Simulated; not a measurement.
# Ag3Au2: reference runs

Reference runs on Ag3Au2: the cell as given.

All numbers are computed with an electronic-structure code; they aren't measurements. Logs are shortened: lines on timing, memory, paths and dates and some standing lists are left out, and cuts for length are marked.

### Step 1. The cell of the first run

The cell holds a slab with vacuum, 5 atoms: a = 2.915 Å, b = 2.915 Å, c = 24.461 Å, α = 90.00°, β = 90.00°, γ = 120.00°.

### Step 2. Single point, PBE (the (0 0 1) slab of AgAu, cut from the database cell, not relaxed)

input.yaml

```yaml
crystal:
  lattice:
    - [2.9151757342, 0.0, 0.0]
    - [-1.4575878671, 2.5246162423, 0.0]
    - [0.0, 0.0, 24.4612821566]
  atoms:
    - { symbol: Ag, position: [0.6666666667, 0.3333333333, 0.3066069862] }
    - { symbol: Au, position: [0.0, 0.0, 0.4033034931] }
    - { symbol: Ag, position: [0.3333333334, 0.6666666667, 0.5] }
    - { symbol: Au, position: [0.6666666667, 0.3333333333, 0.5966965069] }
    - { symbol: Ag, position: [0.0, 0.0, 0.6933930138] }
hamiltonian:
  xc: pbe
  pseudopotentials: { kind: paw }
kpoints:
  mp_grid: { grid: [10, 10, 1] }
scf:
  occupations: { method: fermi_dirac, width: 0.05 }
output:
  forces: true
  eigenvalues: true
efield:
  axis: 3
  dipole_correction: true
  ramp_width: 0.04
```

Potentials or basis: built-in PAW.

The run is started by

```sh
dft run input.yaml --threads 4 --pin off --max-ram 11264MiB --backend cpu --events-out ev --progress --plain --runs-dir out
```

Log:

```text
Warning: RAYON_NUM_THREADS=4 ignored (pool sized by the plan → 4); use --threads N
Engine: dft, aarch64-unknown-linux-gnu
Pseudopotentials: kind: paw
Pseudopotential: Ag, paw, valence charge 19, recommended cutoff 420 eV (normal), Ag.paw
Pseudopotential: Au, paw, valence charge 19, recommended cutoff 420 eV (normal), Au.paw
Functional definition: PBE
  parameter kappa = 0.804
  parameter beta = 0.06672455060314922
  exchange = pbe_x(kappa = kappa, mu = beta*pi^2/3)
  correlation = pbe_c(beta = beta)
Crystal: 5 atoms, lattice volume = 180.028 Å³
Basis set: ecut = 420 eV, 3477 PW (Γ), exchange–correlation on 40×40×360 points (8 copies of the dense FFT grid, shifted against one another)
Bands: 57, of which v1, the nominal top of the filled ones, is band 48 counted from 1 (47 counted from 0)
Symmetry: 6 space group operations
k-points: 14 of 100 (time reversal used)
Non-local potential: Ag, projectors of the file, l = 0: 3, l = 1: 2, l = 2: 2, l = 3: 1
Non-local potential: Au, projectors of the file, l = 0: 3, l = 1: 2, l = 2: 2, l = 3: 1
PAW form: soft (Blöchl's): semilocal exchange-correlation on the pseudo side does not see the compensation charge
PAW one-centre angular grid: Ag, 590 points (default); XC on 64 Gauss nodes
PAW one-centre angular grid: Au, 590 points (default); XC on 64 Gauss nodes
Initial density: superposition of atomic densities (neutral atoms: chi_scale 0, normalization atom), corrected by the library's trained network
Initial wavefunctions: pseudopotential atomic-orbital guess
Functional: x = pbe(κ = 0.804, μ = 0.2195149727645171), c = pbe(β = 0.06672455060314922)
SCF iter   1: F=—  HF=-49069.682285 eV  |F-HF|=—  |Δ(HF+E_count)|=         —  Δρ=1.53e-3  dr2=1.87e-2  ethr=1.77e-3  p=0.000 e·Å  D=8.45e-14 V/Å  ΔV_dip=-0.00 eV  dr2_dipole=6.87e-9  V_vac-E_F(+/−)=4.59/4.59 eV  ⟨swp⟩=7.3  Hψ=3195  notcnv=0  defer=18
efield: sawtooth ramp at fractional position 0.9800 (placed from the atoms, in the widest stretch of the axis that holds none; the zero of the levels goes with the place), width 0.0400; the density the first Hamiltonian is built on has a dipole p = 0.000 e·Å; the dipole correction subtracts the counter field D = 8.45e-14 V/Å, which shifts the + side's vacuum level by -0.00 eV against the − side's; the planar-averaged density in the ramp window peaks in size at 3.0e-5 e/Å³
preconditioner: auto → LDOS  [insulator: Δε(μ)=0.211 eV  Ē_g=9.270 eV  σ=0.050 eV  W_gap=0.60  n_scr=18 (ndim 8)  ℏωp=20.5 eV  f_vac=0.484  D(μ)=1.46/eV (n_scr^D=8)  ε∞_Penn≈5.9  β→1.0]
SCF iter   2: F=—  HF=-49069.688653 eV  |F-HF|=—  |Δ(HF+E_count)|=   6.37e-3  Δρ=1.25e-3  dr2=4.80e-3  ethr=1.97e-5  p=0.000 e·Å  D=3.18e-6 V/Å  ΔV_dip=-0.00 eV  dr2_dipole=6.22e-8  V_vac-E_F(+/−)=4.73/4.73 eV  ⟨swp⟩=2.6  Hψ=1679  notcnv=0  defer=38
SCF iter   3: F=—  HF=-49069.687774 eV  |F-HF|=—  |Δ(HF+E_count)|=   8.79e-4  Δρ=5.85e-4  dr2=1.30e-3  ethr=5.05e-6  p=-0.000 e·Å  D=-1.66e-5 V/Å  ΔV_dip=0.00 eV  dr2_dipole=1.53e-8  V_vac-E_F(+/−)=4.70/4.70 eV  ⟨swp⟩=2.0  Hψ=1406  notcnv=0  defer=38
SCF iter   4: F=—  HF=-49069.687539 eV  |F-HF|=—  |Δ(HF+E_count)|=   2.35e-4  Δρ=1.43e-4  dr2=7.90e-5  ethr=1.37e-6  p=0.000 e·Å  D=4.94e-6 V/Å  ΔV_dip=-0.00 eV  dr2_dipole=3.85e-9  V_vac-E_F(+/−)=4.71/4.71 eV  ⟨swp⟩=2.0  Hψ=1184  notcnv=0  defer=38
SCF iter   5: F=—  HF=-49069.687542 eV  |F-HF|=—  |Δ(HF+E_count)|=   2.67e-6  Δρ=4.00e-5  dr2=4.28e-6  ethr=8.31e-8  p=-0.000 e·Å  D=-3.58e-6 V/Å  ΔV_dip=0.00 eV  dr2_dipole=1.66e-10  V_vac-E_F(+/−)=4.71/4.71 eV  ⟨swp⟩=2.0  Hψ=1304  notcnv=0  defer=38
SCF iter   6: F=—  HF=-49069.687542 eV  |F-HF|=—  |Δ(HF+E_count)|=   8.49e-8  Δρ=1.32e-5  dr2=3.27e-7  ethr=4.51e-9  p=0.000 e·Å  D=1.14e-6 V/Å  ΔV_dip=-0.00 eV  dr2_dipole=1.12e-10  V_vac-E_F(+/−)=4.71/4.71 eV  ⟨swp⟩=2.3  Hψ=1334  notcnv=0  defer=38
SCF iter   7: F=-49069.687542 eV  HF=-49069.687542 eV  |F-HF|=4.66e-8  |Δ(HF+E_count)|=   5.47e-8  Δρ=3.93e-6  dr2=1.40e-8  ethr=1.05e-10  p=0.000 e·Å  D=1.63e-7 V/Å  ΔV_dip=-0.00 eV  dr2_dipole=9.12e-11  V_vac-E_F(+/−)=4.71/4.71 eV  ⟨swp⟩=13.5  Hψ=3858  notcnv=0
SCF 1 converged in 7 iterations: F = -49069.687542 eV  dr2 = 1.40e-8
SCF converged after 7 iterations
Free energy (F): -49069.687542 eV
Harris-Foulkes:  -49069.687542 eV  (|F-HF|=4.66e-8)
Internal energy: -49069.673718 eV  (E = F + TS)
E sigma→0 (E₀):  -49069.680630 eV
Entropy (-TS):   -0.013824 eV (-2.765 meV/atom)
Fermi energy:    6.315821 eV
Dipole field:    D = -0.000013 V/Å  (p = -0.000013 e·Å, saw-weighted, corrected)
Work function:   Φ+ = 4.7142 eV   Φ− = 4.7139 eV
Levels:          The Fermi level and band energies are counted from a zero that moves with the ramp; work functions are not
--- Per-component energies (eV) ---
  E_band       = -2262.229249
  E_kinetic    = 2790.506117
  E_local      = -134267.255591  (includes V_loc(G=0)·N_el)
  E_nonlocal   = 389.333416
  E_hartree    = 66018.829619
  E_xc         = -1009.020095
  E_vxc        = -1252.863615  (∫ρ·V_xc dr)
  E_paw        = -31120.541845  (= ΣΔE_a)
  E_vpaw       = -1959.587450  (= ΣTr[D̂ρ^β])
  E_aug_tail   = 0.003942  (compensation charges beyond the density's cutoff)
  E_efield     = 0.000000  (sawtooth field / dipole correction)
  E_vefield    = 0.000000  (∫n·V_field dr)
  E_ewald      = 48128.470717
  E_smearing   = -0.013824  (= −TS)
  E_closure    = 0.000000  (closes the sum)
  Σ components = -49069.687542   (vs F -49069.687542, Δ=0.00e0)
--- Forces (eV/Å), atoms counted from 1 ---
  atom   1  Ag     0.00000000     0.00000000    -0.22671286
  atom   2  Au     0.00000000    -0.00000000     0.13243509
  atom   3  Ag     0.00000000    -0.00000000     0.00000036
  atom   4  Au     0.00000000     0.00000000    -0.13243583
  atom   5  Ag     0.00000000    -0.00000000     0.22671281
  max |Σ_I F_I| component: 4.27e-7 eV/Å
--- Band table (eV; the first three rows and the last of 14) ---
  k-point 0: bands = ["-98.9809", "-98.9809", "-85.4023", "-85.2400", "-85.2400", "-50.4341", "-50.4318", "-50.3596", "-50.3596", "-50.3595", "-50.3595", "-48.8877", "-48.8247", "-48.8247", "-48.6907", "-48.6906", "-48.6826", "-48.6826", "-48.6826", "-48.6826", "-2.1580", "-1.6516", "-0.0191", "0.2986", "0.3927", "1.7923", "1.7951", "1.8165", "1.8165", "1.8743", "1.8743", "1.9939", "1.9939", "2.0752", "2.0752", "2.0811", "2.0811", "2.2133", "2.9263", "2.9263", "3.0352", "3.0352", "3.0719", "3.0719", "3.5329", "3.6971", "3.6971", "3.9622", "3.9622", "5.6737", "6.5750", "10.4394", "10.9466", "11.4111", "12.7993", "13.2472", "15.6177"]
  k-point 1: bands = ["-98.9802", "-98.9802", "-85.4013", "-85.2390", "-85.2390", "-50.4322", "-50.4301", "-50.3739", "-50.3739", "-50.3632", "-50.3631", "-48.8866", "-48.8354", "-48.8274", "-48.6933", "-48.6933", "-48.6895", "-48.6895", "-48.6853", "-48.6853", "-1.8654", "-1.3624", "0.1770", "0.4932", "0.6126", "1.5891", "1.6816", "1.7109", "1.8858", "1.9115", "1.9455", "1.9993", "2.0059", "2.0760", "2.1511", "2.1751", "2.2049", "2.2186", "2.6499", "2.8156", "2.8295", "2.9647", "3.0414", "3.1020", "3.2404", "3.7028", "3.7943", "3.9685", "4.4250", "6.1027", "7.2258", "10.6227", "11.1829", "11.5975", "13.0263", "13.4536", "15.8480"]
  k-point 2: bands = ["-98.9785", "-98.9785", "-85.3988", "-85.2365", "-85.2365", "-50.4272", "-50.4258", "-50.4114", "-50.4112", "-50.3727", "-50.3727", "-48.8836", "-48.8633", "-48.8345", "-48.7213", "-48.7213", "-48.6924", "-48.6924", "-48.6864", "-48.6864", "-1.0843", "-0.6340", "0.5624", "0.8369", "1.0244", "1.1994", "1.4684", "1.4848", "1.5792", "1.9550", "1.9874", "2.1237", "2.1291", "2.1899", "2.3141", "2.3593", "2.4603", "2.5331", "2.5656", "2.5999", "2.7553", "2.7594", "3.0766", "3.1451", "3.2462", "3.7016", "3.9832", "4.1916", "5.2071", "7.0278", "8.6415", "11.1680", "11.8929", "12.2060", "13.7152", "14.0728", "16.3788"]
  k-point 13: bands = ["-98.9733", "-98.9733", "-85.3912", "-85.2289", "-85.2288", "-50.4773", "-50.4768", "-50.4495", "-50.4492", "-50.4123", "-50.4122", "-48.9124", "-48.8918", "-48.8747", "-48.7706", "-48.7706", "-48.7498", "-48.7498", "-48.6770", "-48.6769", "0.6625", "0.6924", "0.9219", "0.9519", "1.1864", "1.2063", "1.2258", "1.2980", "1.5618", "1.7557", "1.9073", "1.9721", "2.1670", "2.1884", "2.3556", "2.3560", "2.7874", "2.8148", "3.0517", "3.0983", "3.4006", "3.4720", "3.6736", "3.9855", "3.9962", "7.9238", "8.5141", "9.8008", "9.9665", "10.3611", "11.0831", "11.3600", "11.6129", "12.4811", "12.5184", "13.1774", "13.8002"]
```

Wall time 3.1 s (4 threads of Arm Neoverse V2, shared host); peak memory 0.52 GiB.

What came out:

| Item | Value |
| --- | --- |
| Free energy | -49069.6875 eV |
| Largest force | 0.227 eV/Å |
| Band gap on the k mesh | none (metal or under the smearing width) |
| Work function of the upper face | 4.71 eV |
| Work function of the lower face | 4.71 eV |
| Dipole across the slab | 0.000 e·Å |

Forces on the atoms (eV/Å):
```
Ag   0.000  0.000 -0.227
Au   0.000  0.000  0.132
Ag   0.000  0.000  0.000
Au   0.000  0.000 -0.132
Ag   0.000  0.000  0.227
```

Levels at points of the mesh, in eV from the Fermi level:
| k point | band 44 | band 45 | band 46 | band 47 | band 48 | band 49 | band 50 | band 51 | band 52 | band 53 |
| --- | --- | --- | --- | --- | --- | --- | --- | --- | --- | --- |
| (0.00, 0.00, 0.00) | -3.24 | -2.78 | -2.62 | -2.62 | -2.35 | -2.35 | -0.64 | 0.26 | 4.12 | 4.63 |
| (0.00, -0.50, 0.00) | -1.80 | -1.78 | -0.09 | 0.60 | 1.31 | 1.49 | 1.56 | 3.59 | 4.48 | 4.84 |

Spin-orbit coupling is left out, which matters for the levels of Au.
